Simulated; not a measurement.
**CdS: stress in a strained cell**

Aim: deform CdS (equal xx and yy strain of -3 %) and compute stress, forces and field gradients with LAPW, PAW and all-electron datasets made for the crystal.

Computed with an electronic-structure code (DFT PBEsol, scalar-relativistic, unless a step's input says otherwise).

### 1 Starting point

Symmetry: F-43m, No. 216, cubic system. The conventional cell has a = 5.886 Å, b = 5.886 Å, c = 5.886 Å, α = 90.00°, β = 90.00°, γ = 90.00°. Around Cd (site symmetry -43m) lie 4 S at 2.55 Å. S (site symmetry -43m) is surrounded by 4 Cd at 2.55 Å.

Structure file:

```cif
data_structure
_symmetry_space_group_name_H-M 'P 1'
_symmetry_Int_Tables_number 1
_cell_length_a 4.1620
_cell_length_b 4.1620
_cell_length_c 4.1620
_cell_angle_alpha 60.000
_cell_angle_beta 60.000
_cell_angle_gamma 60.000
_cell_volume 50.98
loop_
_atom_site_label
_atom_site_type_symbol
_atom_site_fract_x
_atom_site_fract_y
_atom_site_fract_z
_atom_site_occupancy
Cd1 Cd 0.00000 0.00000 0.00000 1
S1 S 0.75000 0.75000 0.75000 1
```

Atoms are numbered in the order of the input: Cd1, S2.

### 2 The deformed structure

Space group F-43m before, I-4m2 after.

### 3 LAPW, all electrons

Input file input.yaml:

```yaml
crystal:
  lattice:
    - [0.0, 2.854664861, 2.9429534649]
    - [2.854664861, 0.0, 2.9429534649]
    - [2.854664861, 2.854664861, 0.0]
  atoms:
    - { symbol: Cd, position: [0.0, 0.0, 0.0] }
    - { symbol: S, position: [0.75, 0.75, 0.75] }
kpoints:
  mp_grid: { grid: [7, 7, 7] }
  band_path:
    path:
      - [0.0, 0.0, 0.0]
      - [0.5, 0.0, 0.5]
      - [0.75, 0.25, 0.5]
      - [0.5, 0.5, 0.5]
      - [0.0, 0.0, 0.0]
      - [0.5, 0.5, 0.0]
      - [0.6323875, 0.6323875, 0.264775]
      - [0.3676125, 0.3676125, 0.735225]
      - [0.0, 0.0, 0.0]
    npoints: 5
scf:
  occupations: { method: fermi_dirac, width: 0.02 }
hamiltonian:
  xc: pbesol
  pseudopotentials: { kind: all_electron, lapw: { basis_error: 0.0005 } }
output:
  forces: true
  stress: true
  eigenvalues: true
```

The run is started by

```bash
> dft run input.yaml --threads 1 --pin off --max-ram 3072MiB --backend cpu --events-out ev --progress --plain --runs-dir out
```

Output, cut to the lines that bear on the results:

```text
LAPW: plane waves up to 8.478 Å⁻¹, error target 5.0e-4 eV per atom; small_component_spin mean_spin; S in spheres of 1.088 Å, 14 of its electrons in bands, Dirac shells []; Cd in spheres of 1.410 Å, 20 of its electrons in bands, Dirac shells []
[...]
Pseudopotentials: kind: all_electron
Pseudopotential: Cd, LAPW, valence charge 20, Koelling and Harmon's equation, gaussian nucleus
Pseudopotential: S, LAPW, valence charge 14, Koelling and Harmon's equation, gaussian nucleus
Functional definition: PBEsol
[...]
Crystal: 2 atoms, lattice volume = 47.965 Å³
Basis set: ecut = 273.8273351097814 eV, 531 PW (Γ), exchange–correlation at level 2
Bands: 21, of which v1, the nominal top of the filled ones, is band 17 counted from 1 (16 counted from 0)
Symmetry: 8 space group operations
Space group: I-4m2 (ITA 119), of the structure as read, at distance tolerance 3.6e-5 Å
k-points: 40 of 343 (time reversal used)
[...]
SCF iter   1: F=—  HF=-163012.348501 eV  |F-HF|=—  |Δ(HF+E_count)|=         —  Δρ=3.69e-2  dr2=1.28e0  ethr=3.75e-3  ⟨swp⟩=2.0  Hψ=5762  notcnv=0
[...]
the basis was enlarged: its passes take 134.0 KiB over the memory plan, 1 of 1 planned eigensolver slots
[...]
SCF iter   7: F=-163011.839302 eV  HF=-163011.839302 eV  |F-HF|=2.85e-9  |Δ(HF+E_count)|=   5.41e-7  Δρ=2.85e-6  dr2=2.78e-9  ethr=7.73e-10  ⟨swp⟩=3.0  Hψ=2461  notcnv=0
[...]
NSCF: frozen V_eff on 41 k-points
SCF converged after 7 iterations
Free energy (F): -163011.839302 eV
[...]
E sigma→0 (E₀):  -163011.839302 eV
Fermi energy:    8.718029 eV
[...]
--- Forces (eV/Å), atoms counted from 1 ---
  atom   1  Cd     0.00000000    -0.00000000     0.00000000
  atom   2  S     -0.00000000     0.00000000    -0.00000000
[...]
--- Stress (GPa, compression-positive) ---
        2.119359       0.000000       0.000000
        0.000000       2.119359       0.000000
        0.000000       0.000000       1.552002
  P = ⅓ Tr σ = 1.9302 GPa (19.302 kbar)
--- Band table (eV; the first three rows and the last of 40) ---
  k-point 0: bands = ["-196.0226", "-141.0802", "-141.0744", "-141.0744", "-93.1085", "-54.2146", "-54.2146", "-54.2076", "-4.4318", "0.2888", "0.3081", "0.3081", "0.8274", "0.8446", "8.0913", "8.1930", "8.1930", "9.2291", "14.5635", "14.5781", "14.5781"]
[...]
```

It took 20 s on 1 thread of Arm Neoverse V1, shared host; peak memory 0.31 GiB.

Read from it: pressure 1.93 GPa; gap 1.04 eV, direct at Γ.

### 4 PAW with frozen cores

Input file input.yaml:

```yaml
crystal:
  lattice:
    - [0.0, 2.854664861, 2.9429534649]
    - [2.854664861, 0.0, 2.9429534649]
    - [2.854664861, 2.854664861, 0.0]
  atoms:
    - { symbol: Cd, position: [0.0, 0.0, 0.0] }
    - { symbol: S, position: [0.75, 0.75, 0.75] }
kpoints:
  mp_grid: { grid: [7, 7, 7] }
scf:
  occupations: { method: fermi_dirac, width: 0.02 }
hamiltonian:
  xc: pbesol
  pseudopotentials: { kind: paw }
output:
  forces: true
  stress: true
  eigenvalues: true
  efg: { contact_densities: true }
  write_density: true
  write_potential: true
  elf: true
  volumetric_format: npy
```

The run is started by

```bash
> dft run input.yaml --threads 1 --pin off --max-ram 3072MiB --backend cpu --events-out ev --progress --plain --runs-dir out
```

Output, cut to the lines that bear on the results:

```text
Cd: output.efg is read without spin–orbit coupling, which moves field gradients at and beside such atoms by some per cent and up to a factor of two; PAW files take it under magnetization.noncollinear and magnetization.spin_orbit
[...]
Pseudopotentials: kind: paw
Pseudopotential: Cd, paw, valence charge 20, recommended cutoff 420 eV (normal)
Pseudopotential: S, paw, valence charge 6, recommended cutoff 420 eV (normal)
[... 1 set-up line as earlier in the session ...]
[...]
Crystal: 2 atoms, lattice volume = 47.965 Å³
Basis set: ecut = 420 eV, 941 PW (Γ), exchange–correlation on 60×60×54 points (8 copies of the dense FFT grid, shifted against one another)
Bands: 17, of which v1, the nominal top of the filled ones, is band 13 counted from 1 (12 counted from 0)
[... 2 set-up lines as earlier in the session ...]
[...]
  atom   1  Cd    -0.00000000     0.00000000     0.00000000
  atom   2  S      0.00000000     0.00000000    -0.00000000
[...]
--- Stress (GPa, compression-positive) ---
        2.092456       0.000000      -0.000000
        0.000000       2.092456       0.000000
       -0.000000       0.000000       1.522682
  P = ⅓ Tr σ = 1.9025 GPa (19.025 kbar)
--- PAW observables at the nuclei: V_zz in 10²¹ V/m², potentials from the cell's mean, atoms counted from 1 ---
  atom   1  Cd V_zz =    -1.022939   η = 0.0000   by run symmetry: allowed
            electrostatic potential = -7704.411727 V   contact ρ = 1034376.761835 e/Å³
  atom   2  S  V_zz =    +0.618311   η = 0.0000   by run symmetry: allowed
            electrostatic potential = -1633.848333 V   contact ρ = 19699.228127 e/Å³
--- Band table (eV; the first three rows and the last of 40) ---
  k-point 0: bands = ["-93.9753", "-55.0809", "-55.0809", "-55.0733", "-5.2994", "-0.5769", "-0.5573", "-0.5573", "-0.0375", "-0.0208", "7.2243", "7.3261", "7.3261", "8.3616", "13.6958", "13.7101", "13.7101"]
[...]
```

Wall time 5.4 s (1 thread of Arm Neoverse V1, shared host); peak memory 0.36 GiB.

This run gives: pressure 1.90 GPa; gap on the k mesh 1.04 eV (an odd mesh misses the zone boundary); Vzz Cd1 -1.02 (η = 0.00), S2 0.62 (η = 0.00) (10²¹ V/m²).

The fields are shown in the conventional cell of this run's space group, carried over from its grid by interpolation.

Density in a lattice plane of the grid's cell (edges 4.04 and 5.89 Å, at 0.000 of the third edge), which holds Cd and S.

Ten even steps from ' ' (0.01 e/Å³) to '@' (26.56 e/Å³):
```
**++::                      ::++
::..                          ..
                                
                                
                                
                                
                                
                                
                                
                                
                                
                                
                                
                                
                                
                                
                                
::..                          ..
**++::                      ::++
@@##--..                  ..--##
```
Columns run along the first of these edges and rows up along the second, over one cell in 16 and 20 even steps from the bottom left corner. Atoms in the plane (fractional): Cd at (0.00, 0.00), S at (0.50, 0.75).

ELF in the same plane.

Values, 12 rows by 8 columns:
```
0.60 0.42 0.18 0.71 0.81 0.71 0.18 0.42
0.24 0.17 0.63 0.86 0.60 0.86 0.63 0.17
0.12 0.29 0.81 0.62 0.00 0.62 0.81 0.29
0.04 0.26 0.73 0.79 0.61 0.78 0.73 0.26
0.01 0.10 0.48 0.74 0.81 0.74 0.48 0.10
0.01 0.02 0.11 0.32 0.43 0.32 0.11 0.02
0.01 0.01 0.02 0.05 0.08 0.05 0.02 0.01
0.04 0.03 0.02 0.01 0.02 0.01 0.02 0.03
0.12 0.10 0.06 0.02 0.01 0.02 0.06 0.10
0.24 0.20 0.15 0.06 0.02 0.06 0.15 0.20
0.60 0.44 0.22 0.11 0.08 0.11 0.22 0.44
0.92 0.59 0.22 0.25 0.43 0.25 0.22 0.59
```
Columns run along the first of these edges and rows up along the second, over one cell in 8 and 12 even steps from the bottom left corner. Atoms in the plane (fractional): Cd at (0.00, 0.00), S at (0.50, 0.75).

Both are smooth fields of the valence electrons: close to the nuclei they are not physical.

Maxima of ELF outside the ion cores: 0.89 in the shell around S, 0.8 Å from S.

### 5 Datasets made for this crystal

Edit input.yaml of step 4 so:

```diff
@@ -14,3 +14,3 @@
   xc: pbesol
-  pseudopotentials: { kind: paw }
+  pseudopotentials: { kind: all_electron, datasets: crystal }
 output:
@@ -20,5 +20 @@
   efg: { contact_densities: true }
-  write_density: true
-  write_potential: true
-  elf: true
-  volumetric_format: npy
```

The run is started by

```bash
> dft run input.yaml --threads 1 --pin off --max-ram 3072MiB --backend cpu --events-out ev --progress --plain --runs-dir out
```

Output, cut to the lines that bear on the results:

```text
[...]
Cd: output.efg is read without spin–orbit coupling, which moves field gradients at and beside such atoms by some per cent and up to a factor of two; PAW files take it under magnetization.noncollinear and magnetization.spin_orbit
[...]
[... 1 set-up line as earlier in the session ...]
Pseudopotential: Cd, paw, valence charge 20, recommended cutoff 260 eV (normal), Koelling and Harmon's equation, gaussian nucleus
Pseudopotential: S, paw, valence charge 6, recommended cutoff 260 eV (normal), Koelling and Harmon's equation, gaussian nucleus
[... 1 set-up line as earlier in the session ...]
[...]
Crystal: 2 atoms, lattice volume = 47.965 Å³
Basis set: ecut = 260 eV, 475 PW (Γ), exchange–correlation on 48×48×48 points (8 copies of the dense FFT grid, shifted against one another)
Bands: 13, of which v1, the nominal top of the filled ones, is band 9 counted from 1 (8 counted from 0)
[... 1 set-up line as earlier in the session ...]
[...]
--- Forces (eV/Å), atoms counted from 1 ---
  atom   1  Cd    -0.00000000     0.00000000     0.00000000
  atom   2  S      0.00000000    -0.00000000    -0.00000000
[...]
--- Stress (GPa, compression-positive) ---
        2.117691      -0.000000       0.000000
       -0.000000       2.117691       0.000000
        0.000000       0.000000       1.550248
  P = ⅓ Tr σ = 1.9285 GPa (19.285 kbar)
  It holds what live shells' own plane waves past their cutoff add
--- PAW observables at the nuclei: V_zz in 10²¹ V/m², potentials from the cell's mean, atoms counted from 1 ---
  atom   1  Cd V_zz =    -1.030737   η = 0.0000   by run symmetry: allowed
            electrostatic potential = -7702.409647 V   contact ρ = 1034346.964466 e/Å³
  atom   2  S  V_zz =    +0.616590   η = 0.0000   by run symmetry: allowed
            electrostatic potential = -1632.371374 V   contact ρ = 19717.166497 e/Å³
--- Band table (eV; the first three rows and the last of 40) ---
  k-point 0: bands = ["-4.4318", "0.2889", "0.3081", "0.3081", "0.8275", "0.8446", "8.0914", "8.1931", "8.1931", "9.2292", "14.5635"]
[...]
```

Run time: 8.7 s. Hardware: 1 thread of Arm Neoverse V1, shared host; peak memory 0.53 GiB.

In short: pressure 1.93 GPa; gap on the k mesh 1.04 eV (an odd mesh misses the zone boundary); Vzz Cd1 -1.03 (η = 0.00), S2 0.62 (η = 0.00) (10²¹ V/m²).

### 6 Stress and forces compared

Stress (GPa, compression positive):

```csv
method,xx,yy,zz,yz,xz,xy
LAPW,2.12,2.12,1.55,0.00,0.00,0.00
PAW,2.09,2.09,1.52,0.00,0.00,0.00
crystal datasets,2.12,2.12,1.55,0.00,0.00,0.00
```

| method | pressure (GPa) | gap on the k mesh (eV) | Vzz Cd1 (10²¹ V/m²) | Vzz S2 (10²¹ V/m²) | SCF cycles, all passes |
| --- | --- | --- | --- | --- | --- |
| LAPW | 1.93 | 1.04 | – | – | 7 |
| PAW | 1.90 | 1.04 | -1.02 | 0.62 | 6 |
| crystal datasets | 1.93 | 1.04 | -1.03 | 0.62 | 8 |

### 7 What came out

```
                                 quantity                                           value
                                 pressure  LAPW 1.93, PAW 1.90, crystal datasets 1.93 GPa
largest shear or deviatoric stress (LAPW)                                        0.38 GPa
```

In words: The largest part of the stress beyond the pressure is 0.38 GPa in size, in the zz component; the atoms are carried along and not relaxed. No run of the undeformed cell stands beside it, so the pressure holds what the given cell had before the change. PAW: stress within 0.03 GPa of LAPW. Crystal datasets: stress within 0.01 GPa of LAPW.
